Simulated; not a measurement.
# AlClH₇NSi₂: one molecule under many settings, part 2 of 2

Gaussian basis; the settings change from run to run.

### 7 B3LYP/aug-cc-pVTZ

Set apart from the defaults: charge +1, multiplicity 2, coordinates scaled by 1.25, D3(BJ) with three-body dispersion.

Contents of in.yaml:

```yaml
crystal:
  periodic: [false, false, false]
  atoms:
    - {symbol: Si, position_ang: [-1.075568, 0.788942, 1.546589]}
    - {symbol: N, position_ang: [-0.038571, -0.071984, -0.167311]}
    - {symbol: Si, position_ang: [2.116544, -0.295408, -0.020852]}
    - {symbol: Al, position_ang: [-1.132767, -0.700288, -2.000198]}
    - {symbol: Cl, position_ang: [-3.725792, -0.338034, -1.956602]}
    - {symbol: H, position_ang: [0.204625, 1.163164, 2.845062]}
    - {symbol: H, position_ang: [-1.945442, 2.364749, 1.091787]}
    - {symbol: H, position_ang: [-2.317095, -0.396404, 2.253781]}
    - {symbol: H, position_ang: [2.950692, 1.346753, 0.232014]}
    - {symbol: H, position_ang: [2.728475, -1.047052, -1.607995]}
    - {symbol: H, position_ang: [2.586274, -1.405045, 1.394912]}
    - {symbol: H, position_ang: [-0.255501, -1.478517, -3.568563]}
basis:
  gaussian: {orbitals: aug-cc-pVTZ}
total_charge: 1
magnetization: {spin_polarized: true, initial_magnetization: 1}
hamiltonian: {xc: {name: B3LYP}, dispersion: d3bjatm}
output: {forces: true}
```

On the command line:

```console
$ dft run in.yaml --threads 2 --pin off --events-out ev --progress --plain --max-ram 32768MiB --backend cuda --devices 0, --max-vram 18GiB
```

The program printed, shortened:

```text
Functional definition: B3LYP
  name "B3LYP"
  cite "Stephens, Devlin, Chabalowski & Frisch, J. Phys. Chem. 98, 11623 (1994) doi:10.1021/j100096a001"
  cite "Becke, Phys. Rev. A 38, 3098 (1988) doi:10.1103/PhysRevA.38.3098"
  cite "Lee, Yang & Parr, Phys. Rev. B 37, 785 (1988) doi:10.1103/PhysRevB.37.785"
  cite "Vosko, Wilk & Nusair, Can. J. Phys. 58, 1200 (1980) doi:10.1139/p80-159"
[...]
2062 factors; their error is unknown
[...]
mean field -36468.80924832 eV, -1340.2040204290 hartree, gradient 2.5e-5 eV, S^2 0.760298; 0 other end points of the search recorded, 0 dependent functions left out
[...]
reference -36468.80968163 eV, -1340.2040363528 hartree; 36, 35 occupied and 371, 372 virtual orbitals, 2062 factors
Total energy: -36469.50454470 eV, -1340.2295720997 hartree
Atom 0 at    -1.075568     0.788942     1.546589 Å, force    -0.333862     0.555616     1.215257 eV/Å
[...]
Atom 2 at     2.116544    -0.295408    -0.020852 Å, force     1.275611    -0.202704    -0.079284 eV/Å
Atom 3 at    -1.132767    -0.700288    -2.000198 Å, force    -1.085878    -0.071880    -0.510727 eV/Å
Atom 4 at    -3.725792    -0.338034    -1.956602 Å, force     3.333437    -0.373968     0.161166 eV/Å
Atom 5 at     0.204625     1.163164     2.845062 Å, force    -1.941396    -0.730899    -2.357715 eV/Å
Atom 6 at    -1.945442     2.364749     1.091787 Å, force     1.544123    -2.676431     0.404980 eV/Å
Atom 7 at    -2.317095    -0.396404     2.253781 Å, force     2.138661     1.739844    -1.453380 eV/Å
Atom 8 at     2.950692     1.346753     0.232014 Å, force    -1.708625    -2.574237    -0.418725 eV/Å
Atom 9 at     2.728475    -1.047052    -1.607995 Å, force    -1.299888     1.255398     2.563860 eV/Å
Atom 10 at     2.586274    -1.405045     1.394912 Å, force    -1.127573     1.812521    -2.272753 eV/Å
Atom 11 at    -0.255501    -1.478517    -3.568563 Å, force    -1.045979     1.063967     2.192332 eV/Å
Dipole moment:     1.276633    -0.005027     0.388806 e Å
```

Run time: 16 s. Hardware: 1 × H100 (card shared with other runs) with 2 threads of AMD EPYC 7R13, shared host; peak host memory 1 GiB.

Largest force 3.358 eV/Å, ⟨S²⟩ 0.760.

### 8 B3LYP/x2c-TZVPPall

This run has D3(BJ) with three-body dispersion.

Contents of in.yaml:

```yaml
crystal:
  periodic: [false, false, false]
  atoms:
    - {symbol: Si, position_ang: [-0.860455, 0.631154, 1.237271]}
    - {symbol: N, position_ang: [-0.030857, -0.057588, -0.133849]}
    - {symbol: Si, position_ang: [1.693235, -0.236326, -0.016681]}
    - {symbol: Al, position_ang: [-0.906214, -0.560230, -1.600158]}
    - {symbol: Cl, position_ang: [-2.980634, -0.270427, -1.565282]}
    - {symbol: H, position_ang: [0.163700, 0.930531, 2.276050]}
    - {symbol: H, position_ang: [-1.556354, 1.891799, 0.873430]}
    - {symbol: H, position_ang: [-1.853676, -0.317124, 1.803025]}
    - {symbol: H, position_ang: [2.360554, 1.077402, 0.185611]}
    - {symbol: H, position_ang: [2.182780, -0.837642, -1.286396]}
    - {symbol: H, position_ang: [2.069019, -1.124036, 1.115930]}
    - {symbol: H, position_ang: [-0.204401, -1.182813, -2.854850]}
basis:
  gaussian: {orbitals: x2c-TZVPPall}
hamiltonian: {xc: {name: B3LYP}, dispersion: d3bjatm}
output: {forces: true}
```

The command is unchanged.

The program printed, shortened:

```text
Functional definition: B3LYP
  name "B3LYP"
  cite "Stephens, Devlin, Chabalowski & Frisch, J. Phys. Chem. 98, 11623 (1994) doi:10.1021/j100096a001"
  cite "Becke, Phys. Rev. A 38, 3098 (1988) doi:10.1103/PhysRevA.38.3098"
  cite "Lee, Yang & Parr, Phys. Rev. B 37, 785 (1988) doi:10.1103/PhysRevB.37.785"
  cite "Vosko, Wilk & Nusair, Can. J. Phys. 58, 1200 (1980) doi:10.1139/p80-159"
[...]
1755 factors; their error is unknown
[...]
mean field -36571.44787087 eV, -1343.9759202368 hartree, gradient 2.6e-5 eV, S^2 0.000000; 0 other end points of the search recorded, 0 dependent functions left out
[...]
reference -36571.44820262 eV, -1343.9759324285 hartree; 36, 36 occupied and 261, 261 virtual orbitals, 1755 factors
Total energy: -36572.10206190 eV, -1343.9999613138 hartree
Relativity: scalar
[...]
Atom 2 at     1.693235    -0.236326    -0.016681 Å, force     0.231055    -0.037901    -0.017254 eV/Å
Atom 3 at    -0.906214    -0.560230    -1.600158 Å, force     0.117632    -0.076714    -0.143992 eV/Å
Atom 4 at    -2.980634    -0.270427    -1.565282 Å, force    -0.116084     0.012392    -0.007592 eV/Å
Atom 5 at     0.163700     0.930531     2.276050 Å, force    -0.090047    -0.021496    -0.080353 eV/Å
Atom 6 at    -1.556354     1.891799     0.873430 Å, force     0.054467    -0.103925     0.029350 eV/Å
Atom 7 at    -1.853676    -0.317124     1.803025 Å, force     0.079130     0.078268    -0.047358 eV/Å
Atom 8 at     2.360554     1.077402     0.185611 Å, force    -0.051890    -0.103473    -0.013946 eV/Å
Atom 9 at     2.182780    -0.837642    -1.286396 Å, force    -0.031836     0.050837     0.110252 eV/Å
Atom 10 at     2.069019    -1.124036     1.115930 Å, force    -0.028658     0.070969    -0.087880 eV/Å
Atom 11 at    -0.204401    -1.182813    -2.854850 Å, force    -0.056213     0.050954     0.102987 eV/Å
Dipole moment:     0.195361    -0.034680    -0.020608 e Å
```

It took 10 s on 1 × H100 (card shared with other runs) with 2 threads of AMD EPYC 7R13, shared host; peak host memory 0.86 GiB.

Largest force 0.235 eV/Å, dipole 0.96 D.

### 9 revPBE0/def2-TZVP

Set apart from the defaults: coordinates scaled by 1.12, D3(BJ) with three-body dispersion.

Contents of in.yaml:

```yaml
crystal:
  periodic: [false, false, false]
  atoms:
    - {symbol: Si, position_ang: [-0.963709, 0.706892, 1.385743]}
    - {symbol: N, position_ang: [-0.034560, -0.064498, -0.149911]}
    - {symbol: Si, position_ang: [1.896424, -0.264685, -0.018683]}
    - {symbol: Al, position_ang: [-1.014960, -0.627458, -1.792177]}
    - {symbol: Cl, position_ang: [-3.338310, -0.302878, -1.753116]}
    - {symbol: H, position_ang: [0.183344, 1.042195, 2.549176]}
    - {symbol: H, position_ang: [-1.743116, 2.118815, 0.978242]}
    - {symbol: H, position_ang: [-2.076117, -0.355178, 2.019388]}
    - {symbol: H, position_ang: [2.643820, 1.206690, 0.207884]}
    - {symbol: H, position_ang: [2.444714, -0.938159, -1.440763]}
    - {symbol: H, position_ang: [2.317301, -1.258920, 1.249841]}
    - {symbol: H, position_ang: [-0.228929, -1.324751, -3.197432]}
basis:
  gaussian: {orbitals: def2-TZVP}
hamiltonian: {xc: {name: revPBE0}, dispersion: d3bjatm}
```

On the command line:

```console
$ dft run in.yaml --threads 2 --pin off --events-out ev --progress --plain --max-ram 32768MiB --backend cpu
```

The program printed, shortened:

```text
Functional definition: revPBE0
  name "revPBE0"
  cite "Zhang & Yang, Phys. Rev. Lett. 80, 890 (1998) doi:10.1103/PhysRevLett.80.890"
  cite "Adamo & Barone, J. Chem. Phys. 110, 6158 (1999) doi:10.1063/1.478522"
  cite "Perdew, Burke & Ernzerhof, Phys. Rev. Lett. 77, 3865 (1996) doi:10.1103/PhysRevLett.77.3865"
[...]
1546 factors; their error is unknown
[...]
mean field -36474.19826139 eV, -1340.4020630067 hartree, gradient 4.3e-5 eV, S^2 0.000000; 0 other end points of the search recorded, 0 dependent functions left out
reference -36474.19831626 eV, -1340.4020650230 hartree; 36, 36 occupied and 185, 185 virtual orbitals, 1546 factors
Total energy: -36474.84254927 eV, -1340.4257401495 hartree
```

Run time: 5 s. Hardware: 2 threads of AMD EPYC 7R13, shared host; peak memory 0.5 GiB.

### 10 wPBEh/pcseg-2

This run has atoms shaken by 0.15 Å, high accuracy.

Contents of in.yaml:

```yaml
crystal:
  periodic: [false, false, false]
  atoms:
    - {symbol: Si, position_ang: [-0.881223, 0.749913, 1.267909]}
    - {symbol: N, position_ang: [-0.167068, -0.150077, -0.065281]}
    - {symbol: Si, position_ang: [1.716766, -0.192561, 0.038322]}
    - {symbol: Al, position_ang: [-0.899991, -0.292202, -1.421254]}
    - {symbol: Cl, position_ang: [-3.055488, -0.234239, -1.609353]}
    - {symbol: H, position_ang: [0.093028, 1.002971, 2.369201]}
    - {symbol: H, position_ang: [-1.567436, 1.863974, 0.734835]}
    - {symbol: H, position_ang: [-1.946835, -0.194042, 1.877906]}
    - {symbol: H, position_ang: [2.430830, 1.084410, 0.218243]}
    - {symbol: H, position_ang: [2.222189, -0.878016, -1.184103]}
    - {symbol: H, position_ang: [1.968460, -1.140999, 1.050369]}
    - {symbol: H, position_ang: [-0.552045, -1.039054, -2.844175]}
basis:
  gaussian: {orbitals: pcseg-2}
hamiltonian: {xc: {name: wPBEh}}
accuracy: high
output: {forces: true}
```

Launched as before.

The program printed, shortened:

```text
Functional definition: wPBEh
  name "wPBEh"
  cite "Heyd, Scuseria & Ernzerhof, J. Chem. Phys. 118, 8207 (2003) doi:10.1063/1.1564060"
  cite "Krukau, Vydrov, Izmaylov & Scuseria, J. Chem. Phys. 125, 224106 (2006) doi:10.1063/1.2404663"
  cite "Heyd & Scuseria, J. Chem. Phys. 120, 7274 (2004) doi:10.1063/1.1668634"
  cite "Ernzerhof & Perdew, J. Chem. Phys. 109, 3313 (1998) doi:10.1063/1.476928"
  cite "Perdew, Burke & Ernzerhof, Phys. Rev. Lett. 77, 3865 (1996) doi:10.1103/PhysRevLett.77.3865"
  parent pbe
[...]
4863 factors; integrals over basis functions are off by at most 5.6e-8 eV
143 factors; integrals over basis functions are off by at most 2.2e-9 eV
[...]
mean field -36469.35767557 eV, -1340.2241747588 hartree, gradient 3.5e-8 eV, S^2 0.000000; 0 other end points of the search recorded, 0 dependent functions left out
[...]
Atom 2 at     1.716766    -0.192561     0.038322 Å, force    -2.148032    -0.416272    -1.290097 eV/Å
Atom 3 at    -0.899991    -0.292202    -1.421254 Å, force    -5.408396    -2.380965    -9.203721 eV/Å
Atom 4 at    -3.055488    -0.234239    -1.609353 Å, force     0.525287     0.357009     0.399448 eV/Å
Atom 5 at     0.093028     1.002971     2.369201 Å, force     0.087993     0.253958    -0.319650 eV/Å
Atom 6 at    -1.567436     1.863974     0.734835 Å, force    -0.452906     1.411273    -0.300715 eV/Å
Atom 7 at    -1.946835    -0.194042     1.877906 Å, force     0.635389     0.714269    -0.266914 eV/Å
Atom 8 at     2.430830     1.084410     0.218243 Å, force    -0.254520     0.239858     0.094691 eV/Å
Atom 9 at     2.222189    -0.878016    -1.184103 Å, force    -0.159757     0.325521    -0.139554 eV/Å
Atom 10 at     1.968460    -1.140999     1.050369 Å, force     0.419185    -0.675527     1.377030 eV/Å
Atom 11 at    -0.552045    -1.039054    -2.844175 Å, force     0.480065     0.600983     0.742557 eV/Å
Dipole moment:     0.798190     0.352564     0.358678 e Å
```

It took 46 s on 2 threads of AMD EPYC 7R13, shared host; peak memory 2.2 GiB.

Largest force 10.937 eV/Å, dipole 4.53 D.

### 11 All runs side by side

| level | charge | multiplicity | geometry | functions | energy (eV) | time |
| --- | --- | --- | --- | --- | --- | --- |
| revPBE/6-31++G** | 0 | 1 | relaxed | 153 | -36472.921 | 9 s |
| PBE/aug-cc-pVDZ | 0 | 1 | relaxed | 194 | -36462.887 | 4.4 s |
| wPBEh/def2-SVP | 0 | 1 | relaxed | 121 | -36456.394 | 2.5 s |
| LC-wPBE/cc-pVTZ | 0 | 1 | relaxed | 264 | -36473.081 | 12 s |
| BLYP/def2-SVP | -1 | 2 | scaled | 121 | -36468.722 | 16 s |
| B3LYP/aug-cc-pVTZ | 1 | 2 | scaled | 407 | -36469.505 | 16 s |
| B3LYP/x2c-TZVPPall | 0 | 1 | relaxed | 297 | -36572.102 | 10 s |
| revPBE0/def2-TZVP | 0 | 1 | scaled | 221 | -36474.843 | 5 s |
| wPBEh/pcseg-2 | 0 | 1 | shaken | 264 | -36469.358 | 46 s |

### 12 Outcome

The summary covers parts 1 to 2.

| quantity | value |
| --- | --- |
| runs | 9 |
| quickest | wPBEh/def2-SVP, 2.5 s |
| slowest | wPBEh/pcseg-2, 46 s |
| spread of total energies, same state and geometry | 115.7 eV |
| dipole, same state and geometry | 0.96 to 1.10 D |

**Reading.** wPBEh/pcseg-2 took 18 times as long as wPBEh/def2-SVP. The jobs differ in tasks and options as well as level. Total energies at one charge and spin differ by 116 eV between levels, so only differences within one level mean anything. Some of these runs are scalar-relativistic and others not, which shifts the totals of all-electron atoms past neon by eV; core potentials, where a basis has them, take the core out of the total altogether. At the PBE0-D4/def2-TZVP geometry and in the same state, runs without warnings or point charges leave forces up to 0.23 eV/Å (B3LYP/x2c-TZVPPall), against 10.9 eV/Å where the atoms were moved.
